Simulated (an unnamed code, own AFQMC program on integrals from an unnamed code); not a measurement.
# The cobalt atom (quartet): quantum Monte Carlo beside coupled cluster, def2-SVP, part 2 of 2

unnamed code, Gaussian basis, and an in-house AFQMC program on its integrals; all values are calculated; def2-SVP, frozen cores.

### 8 wB97M-V (unrestricted)

File in.yaml:

```yaml
crystal:
  periodic: [false, false, false]
  atoms:
    - {symbol: Co, position_ang: [0.000000, 0.000000, 0.000000]}
basis:
  gaussian: {orbitals: def2-SVP}
magnetization: {spin_polarized: true, initial_magnetization: 3}
hamiltonian: {xc: {name: wB97M-V}}
output: {orbitals: {seedname: orbitals}}
```

Launch:

```bash
$ dft run in.yaml --threads 1 --pin off --events-out ev --progress --plain --max-ram 8192MiB --backend cpu
```

The program printed:

```text
Functional definition: wB97M-V
  name "wB97M-V"
  cite "Mardirossian & Head-Gordon, J. Chem. Phys. 144, 214110 (2016) doi:10.1063/1.4952647"
  cite "Becke, J. Chem. Phys. 107, 8554 (1997) doi:10.1063/1.475007"
  cite "Vydrov & Van Voorhis, J. Chem. Phys. 133, 244103 (2010) doi:10.1063/1.3521275"
  # Of w^i u^j: cxij and so on, Table III.
  parameter omega = 0.3/bohr
  parameter cx = 0.15
  parameter cx01 = 1.007
  parameter cx10 = 0.259
  parameter css00 = 0.443
  parameter css04 = -1.437
  parameter css10 = -4.535
  parameter css20 = -3.390
  parameter css43 = 4.278
  parameter cos00 = 1.000
  parameter cos10 = 1.358
  parameter cos20 = 2.924
  parameter cos21 = -8.812
  parameter cos60 = -1.390
  parameter cos61 = 9.142
  parameter b = 6.0
  parameter c = 0.01
  gx(w, u) = 1 - cx + cx01*u + cx10*w
  gss(w, u) = css00 + css04*u^4 + css10*w + css20*w^2 + css43*w^4*u^3
  gos(w, u) = cos00 + cos10*w + (cos20 + cos21*u)*w^2 + (cos60 + cos61*u)*w^6
  exchange = spin_sum(e_x_unif_sr(omega)*gx(b97_w, b97_u_x)) + cx*exact_x_sr(omega) + exact_x_lr(omega)
  correlation = spin_sum(e_c_pw_mod_same_spin*gss(b97_w, b97_u_same))
      + integral(e_c_pw_mod_opposite_spin*gos(b97_w_opposite, b97_u_opposite)) + vv10(b, c)
237 factors; integrals over basis functions are off by at most 1.3e-4 eV
45 factors; integrals over basis functions are off by at most 5.5e-4 eV
mean field evaluation 1: about -37613.4122 eV, gradient 3.4e1 eV
mean field evaluation 2: about -37602.9787 eV, gradient 7.1e1 eV
mean field evaluation 4: about -37616.9363 eV, gradient 1.7e0 eV
mean field evaluation 8: about -37617.1185 eV, gradient 3.3e-1 eV
mean field evaluation 16: about -37618.0029 eV, gradient 2.4e-1 eV
mean field evaluation 32: about -37617.1255 eV, gradient 6.0e0 eV
mean field evaluation 64: about -37618.1641 eV, gradient 1.9e0 eV
mean field -37618.39440537 eV, -1382.4504957339 hartree, gradient 2.4e-5 eV, S^2 3.752553; 8 other end points of the search recorded, 0 dependent functions left out
reference -37618.39443833 eV, -1382.4504969451 hartree; 15, 12 occupied and 16, 19 virtual orbitals, 237 factors
Total energy: -37618.39443833 eV, -1382.4504969451 hartree
```

Run time: 9 s. Hardware: 1 thread of AMD EPYC 7R13 (Zen 3), shared host; peak memory 0.74 GiB.

From the report: ⟨S²⟩ of the determinant 3.753 (pure quartet: 3.75).

### 9 CCSDTQ on UHF

in.yaml, as its differences from that of step 8:

```diff
@@ -7,3 +7,2 @@
 magnetization: {spin_polarized: true, initial_magnetization: 3}
-hamiltonian: {xc: {name: wB97M-V}}
-output: {orbitals: {seedname: orbitals}}
+correlation: {method: ccsdtq, electrons: outside_noble_gas}
```

Launch:

```bash
$ dft run in.yaml --threads 1 --pin off --events-out ev --progress --plain --max-ram 24576MiB --backend cuda --devices 0, --max-vram 18GiB
```

The program printed:

```text
Functional definition: HF
  name "HF"
  cite "Fock, Z. Phys. 61, 126 (1930) doi:10.1007/BF01340294"
  parent pbe
  exchange = exact_x
  correlation = 0
327 factors; integrals over basis functions are off by at most 3.3e-8 eV
mean field evaluation 1: about -37579.7308 eV, gradient 2.7e1 eV
mean field evaluation 2: about -37579.7418 eV, gradient 2.7e1 eV
mean field evaluation 4: about -37581.9157 eV, gradient 1.7e0 eV
mean field evaluation 8: about -37581.9654 eV, gradient 5.6e-2 eV
mean field evaluation 16: about -37582.0673 eV, gradient 1.0e0 eV
mean field evaluation 32: about -37579.4000 eV, gradient 8.3e-1 eV
mean field evaluation 64: about -37580.6988 eV, gradient 4.9e-5 eV
mean field evaluation 96: about -37581.9655 eV, gradient 1.2e-6 eV
mean field evaluation 128: about -37584.6669 eV, gradient 5.5e-3 eV
mean field evaluation 160: about -37584.6669 eV, gradient 1.6e-3 eV
mean field evaluation 192: about -37584.6669 eV, gradient 2.0e-3 eV
mean field evaluation 224: about -37584.6669 eV, gradient 4.8e-4 eV
mean field evaluation 256: about -37584.6644 eV, gradient 3.5e-1 eV
mean field evaluation 288: about -37579.6401 eV, gradient 4.9e-1 eV
mean field evaluation 320: about -37582.6777 eV, gradient 2.0e1 eV
mean field evaluation 352: about -37584.1671 eV, gradient 2.8e0 eV
mean field evaluation 384: about -37583.4255 eV, gradient 1.8e0 eV
mean field evaluation 416: about -37581.3604 eV, gradient 1.8e0 eV
mean field evaluation 448: about -37584.6663 eV, gradient 2.6e-1 eV
mean field evaluation 480: about -37584.6669 eV, gradient 9.8e-2 eV
mean field evaluation 512: about -37584.6493 eV, gradient 2.3e0 eV
mean field evaluation 544: about -37582.8691 eV, gradient 1.8e-3 eV
mean field evaluation 576: about -37582.3811 eV, gradient 1.3e-4 eV
mean field evaluation 608: about -37582.3811 eV, gradient 6.2e-4 eV
mean field evaluation 640: about -37581.9278 eV, gradient 1.6e0 eV
mean field evaluation 672: about -37579.3510 eV, gradient 5.5e-2 eV
mean field evaluation 704: about -37579.6073 eV, gradient 3.8e0 eV
mean field evaluation 736: about -37579.2884 eV, gradient 3.3e-3 eV
mean field evaluation 768: about -37579.2773 eV, gradient 9.4e-3 eV
mean field evaluation 800: about -37584.2130 eV, gradient 3.2e-3 eV
mean field evaluation 832: about -37584.6669 eV, gradient 2.2e-3 eV
mean field evaluation 864: about -37579.0021 eV, gradient 1.4e1 eV
mean field evaluation 896: about -37579.4758 eV, gradient 1.8e-1 eV
mean field evaluation 928: about -37579.2884 eV, gradient 8.7e-3 eV
mean field evaluation 960: about -37578.6879 eV, gradient 7.2e-1 eV
mean field evaluation 992: about -37579.8529 eV, gradient 2.4e1 eV
mean field evaluation 1024: about -37582.2572 eV, gradient 3.4e0 eV
mean field -37584.66691630 eV, -1381.2110333717 hartree, gradient 3.0e-6 eV, S^2 3.758740; 15 other end points of the search recorded, 0 dependent functions left out
determinant -37584.66691630 eV, -1381.2110333717 hartree, with singles and doubles -37588.85220181 eV, -1381.3648397775 hartree
determinant -37584.21297448 eV, -1381.1943513177 hartree, with singles and doubles -37588.60474593 eV, -1381.3557459417 hartree
determinant -37582.86911570 eV, -1381.1449654185 hartree, with singles and doubles -37587.54753667 eV, -1381.3168942180 hartree
determinant -37582.38108467 eV, -1381.1270306088 hartree, with singles and doubles -37587.26365847 eV, -1381.3064618864 hartree
determinant -37581.96545622 eV, -1381.1117565450 hartree, with singles and doubles -37587.00170110 eV, -1381.2968351306 hartree
determinant -37580.69880767 eV, -1381.0652080694 hartree, with singles and doubles -37585.87651599 eV, -1381.2554853406 hartree
determinant -37584.66691630 eV, -1381.2110333717 hartree, with singles and doubles -37588.85181759 eV, -1381.3648256576 hartree
determinant -37584.21297448 eV, -1381.1943513177 hartree, with singles and doubles -37588.61141177 eV, -1381.3559909066 hartree
9 core orbitals not correlated: weight in the atoms' cores, before any rotation towards them, 1.000 or more for the frozen orbitals, at most 0.000 for the correlated occupied ones
reference -37584.66691630 eV, -1381.2110333717 hartree; 6, 3 occupied and 16, 19 virtual orbitals, 327 factors
second order -3.84531839 eV of doubles, -0.00000000 eV of singles
cycle   1  -4.00212720 eV  change   -1.6e-1 eV  update   6.9e-2
cycle   2  -4.24492766 eV  change   -2.4e-1 eV  update   3.7e-2
cycle   3  -4.28507189 eV  change   -4.0e-2 eV  update   1.5e-2
cycle   4  -4.28444095 eV  change    6.3e-4 eV  update   4.1e-3
cycle   5  -4.28675644 eV  change   -2.3e-3 eV  update   2.6e-3
cycle   6  -4.29058024 eV  change   -3.8e-3 eV  update   1.6e-3
cycle   7  -4.29128137 eV  change   -7.0e-4 eV  update   9.1e-4
cycle   8  -4.29125903 eV  change    2.2e-5 eV  update   5.1e-4
cycle   9  -4.29118190 eV  change    7.7e-5 eV  update   2.7e-4
cycle  10  -4.29109728 eV  change    8.5e-5 eV  update   1.6e-4
cycle  11  -4.29109979 eV  change   -2.5e-6 eV  update   1.2e-4
cycle  12  -4.29106782 eV  change    3.2e-5 eV  update   7.8e-5
cycle  13  -4.29104184 eV  change    2.6e-5 eV  update   5.8e-5
cycle  14  -4.29101831 eV  change    2.4e-5 eV  update   4.1e-5
cycle  15  -4.29100825 eV  change    1.0e-5 eV  update   2.9e-5
cycle  16  -4.29101142 eV  change   -3.2e-6 eV  update   2.6e-5
cycle  17  -4.29101324 eV  change   -1.8e-6 eV  update   2.5e-5
cycle  18  -4.29101312 eV  change    1.2e-7 eV  update   2.4e-5
cycle  19  -4.29101390 eV  change   -7.8e-7 eV  update   2.2e-5
cycle  20  -4.29101455 eV  change   -6.6e-7 eV  update   2.0e-5
cycle  21  -4.29101441 eV  change    1.5e-7 eV  update   1.7e-5
cycle  22  -4.29101504 eV  change   -6.3e-7 eV  update   1.4e-5
cycle  23  -4.29101517 eV  change   -1.3e-7 eV  update   9.6e-6
cycle  24  -4.29101513 eV  change    3.6e-8 eV  update   4.4e-6
cycle  25  -4.29101526 eV  change   -1.3e-7 eV  update   2.5e-6
cycle  26  -4.29101541 eV  change   -1.5e-7 eV  update   1.2e-6
cycle  27  -4.29101545 eV  change   -3.6e-8 eV  update   3.7e-7
Total energy: -37588.95793174 eV, -1381.3687252808 hartree
```

Run time: 23 s. Hardware: 1 × NVIDIA H100 80GB HBM3 with 1 thread of AMD EPYC 7R13 (Zen 3), shared host; peak host memory 0.84 GiB.

From the report: ⟨S²⟩ of the determinant 3.759 (pure quartet: 3.75); correlation -4.2910 eV; T1 0.015; largest double amplitude 0.13.

### 10 B2PLYP (unrestricted)

in.yaml, as its differences from that of step 9:

```diff
@@ -7,2 +7,3 @@
 magnetization: {spin_polarized: true, initial_magnetization: 3}
-correlation: {method: ccsdtq, electrons: outside_noble_gas}
+hamiltonian: {xc: {name: B2PLYP}}
+correlation: {electrons: outside_noble_gas}
```

Launch:

```bash
$ dft run in.yaml --threads 1 --pin off --events-out ev --progress --plain --max-ram 8192MiB --backend cpu
```

The program printed:

```text
Functional definition: B2PLYP
  name "B2PLYP"
  cite "Grimme, J. Chem. Phys. 124, 034108 (2006) doi:10.1063/1.2148954"
  cite "Becke, Phys. Rev. A 38, 3098 (1988) doi:10.1103/PhysRevA.38.3098"
  cite "Lee, Yang & Parr, Phys. Rev. B 37, 785 (1988) doi:10.1103/PhysRevB.37.785"
  parameter a = 0.53
  parameter c = 0.27
  exchange = (1 - a)*b88_x + a*exact_x
  correlation = (1 - c)*lyp_c + c*(mp2_os + mp2_ss)
237 factors; integrals over basis functions are off by at most 1.3e-4 eV
mean field evaluation 1: about -37606.1036 eV, gradient 3.1e1 eV
mean field evaluation 2: about -37606.1074 eV, gradient 3.1e1 eV
mean field evaluation 4: about -37608.8461 eV, gradient 8.4e0 eV
mean field evaluation 8: about -37609.2765 eV, gradient 3.0e-1 eV
mean field evaluation 16: about -37610.0688 eV, gradient 1.8e0 eV
mean field evaluation 32: about -37609.1887 eV, gradient 5.9e0 eV
mean field evaluation 64: about -37610.6535 eV, gradient 3.2e0 eV
mean field evaluation 96: about -37610.4550 eV, gradient 1.0e-1 eV
mean field -37610.83584273 eV, -1382.1727236800 hartree, gradient 7.3e-6 eV, S^2 3.754386; 10 other end points of the search recorded, 0 dependent functions left out
9 core orbitals not correlated: weight in the atoms' cores, before any rotation towards them, 1.000 or more for the frozen orbitals, at most 0.000 for the correlated occupied ones
reference -37610.83593763 eV, -1382.1727271678 hartree; 6, 3 occupied and 16, 19 virtual orbitals, 237 factors
second order -4.62645912 eV of doubles, -0.00000000 eV of singles
Total energy: -37612.08508160 eV, -1382.2186323618 hartree
```

Wall time 3.6 s (1 thread of AMD EPYC 7R13 (Zen 3), shared host); peak memory 0.74 GiB.

From the report: ⟨S²⟩ of the determinant 3.754 (pure quartet: 3.75).

### 11 Phaseless AFQMC, CISD trial on UHF

It reads the integrals that the CCSD(T) run on this determinant wrote.

Launch:

```bash
$ afqmc ham --method phaseless --trial cisd --walkers 4000 --populations 20 --least-time 60 --time-step 0.005 --steps-per-block 50 --equilibration-blocks 40 --max-blocks 4000 --target-error 0.00011 --factor-cut 1e-05 --start spin_pure --seed 8988 --release-times 0.24,0.5,1,1.5 --release-step 0.02 --release-every 3 --taylor-order 6
```

The program printed:

```text
orbitals 22  electrons 6 3  factors 180 of 237
reference energy -1381.21103330 Eh
CCSD correlation -0.15379191 Eh in 11 cycles, weight of the determinant in the CISD state 0.9213
energy of the start -1381.364732 Eh
 block  time / (1/Eh)  mean weight  energy / Eh
     1     0.250  1.0004  -1381.364842
     2     0.500  0.9999  -1381.366147
     3     0.750  0.9998  -1381.366667
     4     1.000  0.9999  -1381.367011
     5     1.250  1.0001  -1381.367327
     6     1.500  1.0001  -1381.367831
     7     1.750  1.0000  -1381.368117
     8     2.000  0.9999  -1381.368143
     9     2.250  0.9998  -1381.368297
    10     2.500  0.9998  -1381.368347
    11     2.750  1.0001  -1381.367679
    16     4.000  1.0000  -1381.368249
    21     5.250  0.9998  -1381.369004
    26     6.500  1.0001  -1381.368685
    31     7.750  1.0001  -1381.368419
    36     9.000  0.9998  -1381.368782
    41    10.250  1.0001  -1381.369542
    46    11.500  1.0002  -1381.368733
    51    12.750  0.9999  -1381.368640
    56    14.000  0.9998  -1381.368813
    61    15.250  1.0006  -1381.368882
    66    16.500  1.0002  -1381.368506
    71    17.750  0.9995  -1381.368736
    76    19.000  0.9998  -1381.368017
    81    20.250  0.9999  -1381.367755
    86    21.500  0.9998  -1381.368464
    91    22.750  1.0003  -1381.369184
    96    24.000  1.0003  -1381.368243
   101    25.250  0.9999  -1381.368337
   106    26.500  0.9997  -1381.368282
   111    27.750  1.0001  -1381.368685
   116    29.000  1.0003  -1381.368602
   121    30.250  1.0002  -1381.368793
   126    31.500  1.0002  -1381.368229
   131    32.750  1.0007  -1381.368479
   136    34.000  0.9999  -1381.367979
   141    35.250  1.0004  -1381.368232
   146    36.500  1.0001  -1381.368272
   151    37.750  1.0002  -1381.368164
   156    39.000  1.0006  -1381.368174
   161    40.250  0.9998  -1381.367841
   166    41.500  1.0002  -1381.364076
   171    42.750  0.9992  -1381.368872
   176    44.000  1.0002  -1381.367953
   181    45.250  1.0005  -1381.368623
   186    46.500  0.9999  -1381.367680
   191    47.750  1.0005  -1381.367549
   196    49.000  1.0000  -1381.368551
   201    50.250  1.0003  -1381.367681
   206    51.500  0.9999  -1381.367963
error from the spread of 20 populations
released: time / (1/Eh)  energy / Eh  error  mean overlap
  0.24  -1381.368368  0.000039  0.9993
  0.50  -1381.368475  0.000048  0.9982
  1.00  -1381.368317  0.000162  0.9975
  1.50  -1381.368576  0.000065  0.9984
energy -1381.368343 +/- 0.000036 Eh
```

Energy -37588.9475 ± 0.0010 eV. The run doesn't count as converged. Caveats: constraint bias not in the error; halves of the run differ.

### 12 Phaseless AFQMC, single-determinant trial on UHF

It reads the integrals that the CCSD(T) run on this determinant wrote.

Launch:

```bash
$ afqmc ham --method phaseless --trial hf --walkers 4000 --populations 20 --least-time 40 --time-step 0.005 --steps-per-block 20 --equilibration-blocks 160 --max-blocks 4000 --target-error 0.00054 --factor-cut 1e-05 --start spin_pure --seed 7007 --taylor-order 6
```

The program printed:

```text
orbitals 22  electrons 6 3  factors 180 of 237
reference energy -1381.21103330 Eh
CCSD correlation -0.15379191 Eh in 11 cycles, weight of the determinant in the CISD state 0.9213
energy of the start -1381.211115 Eh
 block  time / (1/Eh)  mean weight  energy / Eh
     1     0.100  1.0010  -1381.271937
     2     0.200  1.0013  -1381.299988
     3     0.300  1.0011  -1381.315976
     4     0.400  1.0007  -1381.325576
     5     0.500  1.0008  -1381.332565
     6     0.600  1.0007  -1381.335510
     7     0.700  1.0005  -1381.337510
     8     0.800  1.0006  -1381.340196
     9     0.900  1.0001  -1381.341936
    10     1.000  1.0004  -1381.343955
    17     1.700  1.0000  -1381.356417
    25     2.500  0.9997  -1381.361916
    33     3.300  0.9998  -1381.356962
    41     4.100  0.9999  -1381.365489
    49     4.900  0.9998  -1381.364636
    57     5.700  0.9999  -1381.369797
    65     6.500  0.9997  -1381.366283
    73     7.300  0.9997  -1381.366026
    81     8.100  1.0004  -1381.371731
    89     8.900  0.9997  -1381.368559
    97     9.700  0.9999  -1381.365613
   105    10.500  1.0005  -1381.368837
   113    11.300  1.0000  -1381.367392
   121    12.100  0.9999  -1381.367966
   129    12.900  0.9999  -1381.369657
   137    13.700  0.9996  -1381.366168
   145    14.500  0.9996  -1381.364591
   153    15.300  1.0001  -1381.364942
   161    16.100  0.9997  -1381.365123
   169    16.900  1.0000  -1381.364569
   177    17.700  1.0005  -1381.365508
   185    18.500  0.9992  -1381.361922
   193    19.300  0.9999  -1381.365270
   201    20.100  1.0001  -1381.364142
   209    20.900  0.9999  -1381.367966
   217    21.700  1.0005  -1381.358739
   225    22.500  1.0005  -1381.362849
   233    23.300  1.0003  -1381.362704
   241    24.100  1.0003  -1381.361490
   249    24.900  1.0001  -1381.361557
   257    25.700  0.9993  -1381.363818
   265    26.500  0.9996  -1381.362613
   273    27.300  1.0002  -1381.366318
   281    28.100  1.0004  -1381.363063
   289    28.900  0.9999  -1381.364441
   297    29.700  0.9997  -1381.367127
   305    30.500  1.0003  -1381.369950
   313    31.300  1.0000  -1381.364675
error from the spread of 20 populations
energy -1381.364073 +/- 0.000512 Eh
```

Energy -37588.8313 ± 0.0139 eV. Caveats: constraint bias not in the error.

### 13 Free-projection AFQMC, CISD trial on UHF

It reads the integrals that the CCSD(T) run on this determinant wrote.

Launch:

```bash
$ afqmc ham --method free --trial cisd --walkers 4000 --time-step 0.03 --max-blocks 4000 --target-error 0.00022 --factor-cut 1e-05 --seed 1382 --times 0,0.3,0.6,1.2,1.8,2.4,3.6,4.8,6 --taylor-order 8
```

The program printed:

```text
orbitals 22  electrons 6 3  factors 180 of 237
reference energy -1381.21103330 Eh
CCSD correlation -0.15379191 Eh in 11 cycles, weight of the determinant in the CISD state 0.9213
repeat  energy at the last time / Eh  error
    10  -1381.368656  0.000134
    20  -1381.368797  0.000110
    30  -1381.368753  0.000088
time / (1/Eh)  energy / Eh  error  mean overlap
  0.00  -1381.364822  0.000017  1.0853
  0.30  -1381.367407  0.000032  1.0851
  0.60  -1381.368097  0.000034  1.0832
  1.20  -1381.368417  0.000035  1.0818
  1.80  -1381.368536  0.000045  1.0831
  2.40  -1381.368627  0.000055  1.0805
  3.60  -1381.368639  0.000066  1.0786
  4.80  -1381.368835  0.000078  1.0755
  6.00  -1381.368739  0.000086  1.0693
energy -1381.368739 +/- 0.000086 Eh
```

Hardware: 1 × NVIDIA H100 80GB HBM3 with 2 threads of AMD EPYC 7R13 (Zen 3), shared host.

Energy -37588.9583 ± 0.0023 eV. Caveats: remainder of the start not in the error.

### 14 All levels side by side

On the UHF determinant, counted from CCSDTQ (a yardstick, not exact):

| level | energy (eV) | from CCSDTQ (kcal/mol) | statistical error (kcal/mol) |
| --- | --- | --- | --- |
| HF | -37584.6669 | +98.95 |  |
| MP2 | -37588.5122 | +10.28 |  |
| CCSD | -37588.8518 | +2.45 |  |
| CCSD(T) | -37588.9561 | +0.04 |  |
| CCSDT(Q) | -37588.9566 | +0.03 |  |
| CCSDTQ | -37588.9579 | 0.00 |  |
| Phaseless AFQMC, single-determinant trial, step 0.005, 4000 walkers | -37588.8313 | +2.92 | 0.32 |
| Free-projection AFQMC, CISD trial, step 0.03, 4000 walkers | -37588.9583 | -0.01 | 0.05 |

The functionals' totals stand on their own zeros and serve differences with other points: PBE -37613.283 eV; r2SCAN -37619.533 eV; PBE0 -37614.070 eV; B3LYP -37621.496 eV; wB97M-V -37618.394 eV; B2PLYP -37612.085 eV.

### 15 Outcome

This closing draws on all 2 parts.

| quantity | value |
| --- | --- |
| CCSD(T) on UHF from CCSDTQ | +0.04 kcal/mol |
| Phaseless AFQMC, single-determinant trial on UHF from CCSDTQ | +2.92 ± 0.32 kcal/mol |
| Free-projection AFQMC, CISD trial on UHF from CCSDTQ | -0.01 ± 0.05 kcal/mol |

In words: Free projection has no constraint; at the last time it gives -0.01 ± 0.05 kcal/mol, and from a start that isn't spin pure other spins can mix in. Error bars are statistical and leave out the constraint, the time step and what remains of the start.
